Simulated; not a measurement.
# TaN: stress in a strained cell

Aim: deform TaN (zz strain of -2 %) and compute stress, forces and field gradients with LAPW, PAW and all-electron datasets made for the crystal.

Computed with an electronic-structure code (DFT PBEsol, scalar-relativistic, unless a step's input says otherwise).

## 1. The structure to begin with

It takes space group P-62m (No. 189, hexagonal). Conventional cell: a = 5.196 Å, b = 5.196 Å, c = 2.911 Å, α = 90.00°, β = 90.00°, γ = 120.00°. Ta (site symmetry -6) has 6 N at 2.16 Å as nearest neighbours. Around Ta (site symmetry -62m) lie 3 N at 2.04 Å. Around N (site symmetry m2m) lie 5 Ta at 2.04 to 2.16 Å.

Structure file:

```xyz
6
Lattice="5.1960 0.0000 0.0000 -2.5980 4.4999 0.0000 0.0000 0.0000 2.9110" Properties=species:S:1:pos:R:3 pbc="T T T"
Ta    0.0000    2.9999    1.4555
Ta    2.5980    1.5000    1.4555
Ta    0.0000    0.0000    0.0000
N     2.0412    0.0000    0.0000
N     1.5774    2.7321    0.0000
N    -1.0206    1.7678    0.0000
```

Atoms are numbered in the order of the input: Ta1, Ta2, Ta3, N4, N5, N6.

## 2. After the deformation

Space group P-62m before, P-62m after.

## 3. LAPW, all electrons

Input file input.yaml:

```yaml
crystal:
  lattice:
    - [5.1960008669, 0.0, 0.0]
    - [-2.5980004334, 4.4998687488, 0.0]
    - [0.0, 0.0, 2.85278]
  atoms:
    - { symbol: Ta, position: [0.3333333333, 0.6666666667, 0.5] }
    - { symbol: Ta, position: [0.6666666667, 0.3333333333, 0.5] }
    - { symbol: Ta, position: [0.0, 0.0, 0.0] }
    - { symbol: "N", position: [0.39285, 0.0, 0.0] }
    - { symbol: "N", position: [0.60715, 0.60715, 0.0] }
    - { symbol: "N", position: [0.0, 0.39285, 0.0] }
kpoints:
  mp_grid: { grid: [6, 6, 9] }
  band_path:
    path:
      - [0.0, 0.0, 0.0]
      - [0.5, 0.0, 0.0]
      - [0.3333333333, 0.3333333333, 0.0]
      - [0.0, 0.0, 0.0]
      - [0.0, 0.0, 0.5]
      - [0.5, 0.0, 0.5]
      - [0.3333333333, 0.3333333333, 0.5]
      - [0.0, 0.0, 0.5]
      - [0.5, 0.0, 0.5]
    npoints: 5
scf:
  occupations: { method: fermi_dirac, width: 0.01 }
hamiltonian:
  xc: pbesol
  pseudopotentials: { kind: all_electron, lapw: { basis_error: 0.001 } }
output:
  forces: true
  stress: true
  eigenvalues: true
```

Started as:

```sh
$ dft run input.yaml --threads 2 --pin off --max-ram 8192MiB --backend cpu --events-out ev --progress --plain --runs-dir out
```

Standard output, shortened:

```text
LAPW: plane waves up to 10.563 Å⁻¹, error target 1.0e-3 eV per atom; small_component_spin mean_spin; N in spheres of 0.853 Å, 7 of its electrons in bands, Dirac shells []; Ta in spheres of 1.188 Å, 45 of its electrons in bands, Dirac shells []
[...]
Pseudopotentials: kind: all_electron
Pseudopotential: Ta, LAPW, valence charge 45, Koelling and Harmon's equation, gaussian nucleus
Pseudopotential: N, LAPW, valence charge 7, Koelling and Harmon's equation, gaussian nucleus
Functional definition: PBEsol
[...]
Crystal: 6 atoms, lattice volume = 66.702 Å³
Basis set: ecut = 425.12027566244456 eV, 1299 PW (Γ), exchange–correlation at level 2
Bands: 94, of which v1, the nominal top of the filled ones, is band 78 counted from 1 (77 counted from 0)
Symmetry: 12 space group operations
Space group: P-62m (ITA 189), of the structure as read, at distance tolerance 4.1e-5 Å
k-points: 35 of 324 (time reversal used)
[...]
SCF iter   1: F=—  HF=-1277797.702313 eV  |F-HF|=—  |Δ(HF+E_count)|=         —  Δρ=1.40e-1  dr2=1.52e1  ethr=9.77e-3  ⟨swp⟩=2.0  Hψ=20274  notcnv=0
[...]
the basis was enlarged: its passes take 1.6 MiB over the memory plan, 2 of 2 planned eigensolver slots
[...]
SCF iter  11: F=-1277791.974227 eV  HF=-1277791.974227 eV  |F-HF|=3.96e-9  |Δ(HF+E_count)|=   3.26e-9  Δρ=4.72e-6  dr2=1.12e-8  ethr=1.00e-10  ⟨swp⟩=2.0  Hψ=9837  notcnv=0
[...]
NSCF: frozen V_eff on 41 k-points
SCF converged after 11 iterations
Free energy (F): -1277791.974227 eV
[...]
E sigma→0 (E₀):  -1277791.974008 eV
Entropy (-TS):   -0.000437 eV (-0.073 meV/atom)
Fermi energy:    25.043506 eV
[...]
--- Forces (eV/Å), atoms counted from 1 ---
  atom   1  Ta    -0.00000000    -0.00000000     0.00000000
  atom   2  Ta    -0.00000000     0.00000000     0.00000000
  atom   3  Ta     0.00000000     0.00000000     0.00000000
  atom   4  N     -0.03828333     0.00000000     0.00000000
  atom   5  N      0.01914166     0.03315433     0.00000000
  atom   6  N      0.01914166    -0.03315433     0.00000000
[...]
--- Stress (GPa, compression-positive) ---
        0.358157       0.000000       0.000000
        0.000000       0.358157       0.000000
        0.000000       0.000000       8.935616
  P = ⅓ Tr σ = 3.2173 GPa (32.173 kbar)
--- Band table (eV; the first three rows and the last of 35) ---
[...]
```

It took 2.9 min on 2 threads of Arm Neoverse V2, shared host; peak memory 0.87 GiB.

Read from it: pressure 3.22 GPa; no gap; largest force 0.038 eV/Å.

## 4. PAW on the default files

Input file input.yaml:

```yaml
crystal:
  lattice:
    - [5.1960008669, 0.0, 0.0]
    - [-2.5980004334, 4.4998687488, 0.0]
    - [0.0, 0.0, 2.85278]
  atoms:
    - { symbol: Ta, position: [0.3333333333, 0.6666666667, 0.5] }
    - { symbol: Ta, position: [0.6666666667, 0.3333333333, 0.5] }
    - { symbol: Ta, position: [0.0, 0.0, 0.0] }
    - { symbol: "N", position: [0.39285, 0.0, 0.0] }
    - { symbol: "N", position: [0.60715, 0.60715, 0.0] }
    - { symbol: "N", position: [0.0, 0.39285, 0.0] }
kpoints:
  mp_grid: { grid: [6, 6, 9] }
scf:
  occupations: { method: fermi_dirac, width: 0.01 }
hamiltonian:
  xc: pbesol
  pseudopotentials: { kind: paw }
output:
  forces: true
  stress: true
  eigenvalues: true
  efg: { contact_densities: true }
```

Started as:

```sh
$ dft run input.yaml --threads 2 --pin off --max-ram 8192MiB --backend cpu --events-out ev --progress --plain --runs-dir out
```

Standard output:

```text
Ta: output.efg is read without spin–orbit coupling, which moves field gradients at and beside such atoms by some per cent and up to a factor of two; PAW files take it under magnetization.noncollinear and magnetization.spin_orbit
Engine: dft
Pseudopotentials: kind: paw
Pseudopotential: Ta, paw, valence charge 13, recommended cutoff 420 eV (normal)
Pseudopotential: N, paw, valence charge 5, recommended cutoff 420 eV (normal)
[... 1 set-up line as earlier in the session ...]
  exchange = pbesol_x
  correlation = pbesol_c
Crystal: 6 atoms, lattice volume = 66.702 Å³
Basis set: ecut = 420 eV, 1287 PW (Γ), exchange–correlation on 72×72×40 points (8 copies of the dense FFT grid, shifted against one another)
Bands: 33, of which v1, the nominal top of the filled ones, is band 27 counted from 1 (26 counted from 0)
[... 2 set-up lines as earlier in the session ...]
k-points: 35 of 324 (time reversal used)
Non-local potential: Ta, projectors of the file, l = 0: 3, l = 1: 2, l = 2: 2, l = 3: 1
Non-local potential: N, projectors of the file, l = 0: 2, l = 1: 2, l = 2: 1
PAW form: soft (Blöchl's): semilocal exchange-correlation on the pseudo side does not see the compensation charge
PAW frozen core: Ta, regenerated for the run's functional, and the local potential with it (the file was generated under x = pbe(κ = 0.804, μ = 0.2195149727645171), c = pbe(β = 0.06672455060314922))
PAW frozen core: N, regenerated for the run's functional, and the local potential with it (the file was generated under x = pbe(κ = 0.804, μ = 0.2195149727645171), c = pbe(β = 0.06672455060314922))
PAW one-centre angular grid: Ta, 590 points (default); XC on 64 Gauss nodes
PAW one-centre angular grid: N, 110 points (default); XC on 64 Gauss nodes
Initial density: superposition of atomic densities (neutral atoms: chi_scale 0, normalization atom), corrected by the library's trained network
Initial wavefunctions: pseudopotential atomic-orbital guess
Functional: x = pbesol(κ = 0.804, μ = 0.12345679012345678), c = pbesol(β = 0.046)
SCF iter   1: F=—  HF=-30562.972741 eV  |F-HF|=—  |Δ(HF+E_count)|=         —  Δρ=1.26e-2  dr2=9.73e-2  ethr=1.77e-3  ⟨swp⟩=6.3  Hψ=4877  notcnv=0
preconditioner: auto → Resta (q_TF=auto, 2.634 Å⁻¹)  ε∞=7.7  [insulator: Δε(μ)=0.072 eV  Ē_g=9.638 eV  σ=0.010 eV  W_gap=0.91  n_scr=26 (ndim 8)  ℏωp=24.9 eV  f_vac=0.000  D(μ)=0.63/eV (n_scr^D=0)  ε∞_Penn≈7.7]
SCF iter   2: F=—  HF=-30562.953508 eV  |F-HF|=—  |Δ(HF+E_count)|=   1.92e-2  Δρ=4.66e-3  dr2=9.66e-3  ethr=1.80e-4  ⟨swp⟩=2.1  Hψ=1988  notcnv=0  defer=45
SCF iter   3: F=—  HF=-30562.952352 eV  |F-HF|=—  |Δ(HF+E_count)|=   1.16e-3  Δρ=2.31e-3  dr2=2.71e-3  ethr=1.79e-5  ⟨swp⟩=2.6  Hψ=1583  notcnv=0  defer=17
automatic band count: iteration 3 solves 32 bands in place of 33: the levels show a gap, and the empty bands left out lie too high to hold charge; the band table lists the bands solved (type scf.n_extra_bands for more)
SCF iter   4: F=—  HF=-30562.951880 eV  |F-HF|=—  |Δ(HF+E_count)|=   4.72e-4  Δρ=3.35e-4  dr2=4.70e-5  ethr=5.02e-6  ⟨swp⟩=2.0  Hψ=1746  notcnv=0  defer=17
SCF iter   5: F=—  HF=-30562.951942 eV  |F-HF|=—  |Δ(HF+E_count)|=   6.18e-5  Δρ=7.82e-5  dr2=7.13e-6  ethr=8.70e-8  ⟨swp⟩=2.0  Hψ=1627  notcnv=0  defer=17
SCF iter   6: F=—  HF=-30562.951940 eV  |F-HF|=—  |Δ(HF+E_count)|=   1.19e-6  Δρ=2.19e-5  dr2=1.84e-7  ethr=1.32e-8  ⟨swp⟩=2.0  Hψ=1494  notcnv=0  defer=17
SCF iter   7: F=-30562.951940 eV  HF=-30562.951940 eV  |F-HF|=2.39e-9  |Δ(HF+E_count)|=   1.76e-8  Δρ=3.72e-6  dr2=6.51e-9  ethr=1.85e-10  ⟨swp⟩=6.5  Hψ=4010  notcnv=0
SCF 1 converged in 7 iterations: F = -30562.951940 eV  dr2 = 6.51e-9
SCF converged after 7 iterations
Free energy (F): -30562.951940 eV
Harris-Foulkes:  -30562.951940 eV  (|F-HF|=2.39e-9)
Internal energy: -30562.951503 eV  (E = F + TS)
E sigma→0 (E₀):  -30562.951722 eV
Entropy (-TS):   -0.000437 eV (-0.073 meV/atom)
Fermi energy:    19.994526 eV
--- Per-component energies (eV) ---
  E_band       = -203.109599
  E_kinetic    = 1501.122411
  E_local      = -2001.225966  (includes V_loc(G=0)·N_el)
  E_nonlocal   = 189.596284
  E_hartree    = 679.432220
  E_xc         = -834.020727
  E_vxc        = -845.397499  (∫ρ·V_xc dr)
  E_paw        = -25187.140679  (= ΣΔE_a)
  E_vpaw       = -406.069957  (= ΣTr[D̂ρ^β])
  E_aug_tail   = 0.000823  (compensation charges beyond the density's cutoff)
  E_ewald      = -4911.441106
  E_core_change = 0.725236  (= ΣΔE_core)
  E_smearing   = -0.000437  (= −TS)
  E_closure    = 0.000000  (closes the sum)
  Σ components = -30562.951940   (vs F -30562.951940, Δ=0.00e0)
--- Forces (eV/Å), atoms counted from 1 ---
  atom   1  Ta     0.00000000    -0.00000000     0.00000000
  atom   2  Ta    -0.00000000     0.00000000     0.00000000
  atom   3  Ta    -0.00000000     0.00000000     0.00000000
  atom   4  N     -0.02506931     0.00000000     0.00000000
  atom   5  N      0.01253465     0.02171066     0.00000000
  atom   6  N      0.01253465    -0.02171066     0.00000000
  max |Σ_I F_I| component: 3.68e-16 eV/Å
--- Stress (GPa, compression-positive) ---
        0.453631       0.000000       0.000000
        0.000000       0.453631       0.000000
        0.000000       0.000000       9.008430
  P = ⅓ Tr σ = 3.3052 GPa (33.052 kbar)
--- PAW observables at the nuclei: V_zz in 10²¹ V/m², potentials from the cell's mean, atoms counted from 1 ---
  atom   1  Ta V_zz =   -22.082286   η = 0.0000   by run symmetry: allowed
            electrostatic potential = -14500.047963 V   contact ρ = 8144135.172432 e/Å³
  atom   2  Ta V_zz =   -22.082286   η = 0.0000   by run symmetry: allowed
            electrostatic potential = -14500.047963 V   contact ρ = 8144135.172432 e/Å³
  atom   3  Ta V_zz =   +11.339230   η = 0.0000   by run symmetry: allowed
            electrostatic potential = -14500.581853 V   contact ρ = 8144195.737309 e/Å³
  atom   4  N  V_zz =    -1.277027   η = 0.1067   by run symmetry: allowed
            electrostatic potential = -528.711478 V   contact ρ = 1403.856213 e/Å³
  atom   5  N  V_zz =    -1.277027   η = 0.1067   by run symmetry: allowed
            electrostatic potential = -528.711478 V   contact ρ = 1403.856213 e/Å³
  atom   6  N  V_zz =    -1.277027   η = 0.1067   by run symmetry: allowed
            electrostatic potential = -528.711478 V   contact ρ = 1403.856213 e/Å³
--- Band table (eV; the first three rows and the last of 35) ---
  k-point 0: bands = ["-49.2397", "-49.1935", "-48.5972", "-16.1128", "-16.1128", "-15.7490", "-15.7490", "-15.4983", "-15.3877", "-15.2914", "-15.2914", "-14.5646", "1.5512", "4.3361", "4.3361", "10.4311", "13.2844", "13.2844", "13.3714", "14.2979", "14.2979", "14.8177", "14.8177", "15.7294", "16.7776", "17.8962", "19.0155", "19.0155", "20.7867", "20.7867", "21.5936", "22.0959"]
  k-point 1: bands = ["-49.2329", "-49.1868", "-48.5913", "-16.0920", "-16.0920", "-15.7276", "-15.7276", "-15.6272", "-15.5033", "-15.2887", "-15.2887", "-14.6639", "1.8029", "4.2687", "4.2687", "10.8741", "13.0889", "13.0889", "13.5968", "14.1118", "14.1118", "14.7760", "14.7760", "15.1081", "17.1561", "18.5377", "18.5740", "18.5740", "21.3294", "21.3294", "21.8224", "22.1272"]
  k-point 2: bands = ["-49.2155", "-49.1701", "-48.5763", "-16.0386", "-16.0386", "-15.9416", "-15.7873", "-15.6710", "-15.6710", "-15.2840", "-15.2840", "-14.9087", "2.4669", "4.0881", "4.0881", "12.0464", "12.5553", "12.5553", "13.2878", "13.8677", "13.8677", "14.5649", "14.5649", "14.6512", "18.1284", "18.1284", "18.4977", "19.9466", "21.4403", "21.4403", "22.2378", "22.2378"]
  k-point 34: bands = ["-49.1606", "-49.1606", "-48.5481", "-16.4076", "-16.4076", "-16.0040", "-15.7443", "-15.7443", "-15.4973", "-15.3203", "-15.2762", "-15.2762", "3.3873", "4.0999", "4.0999", "11.6938", "11.6938", "12.5978", "12.6618", "12.6618", "13.2062", "13.3829", "15.7971", "15.7971", "17.4857", "17.4857", "18.3653", "22.3102", "22.3102", "22.5145", "22.8571", "22.8571"]
```

Run time: 4.7 s. Hardware: 2 threads of Arm Neoverse V2, shared host; peak memory 0.36 GiB.

This run gives: pressure 3.31 GPa; no gap; largest force 0.025 eV/Å; Vzz Ta1 -22.08 (η = 0.00), Ta3 11.34 (η = 0.00), N4 -1.28 (η = 0.11) (10²¹ V/m²).

(Part 1 of 2 ends here.)
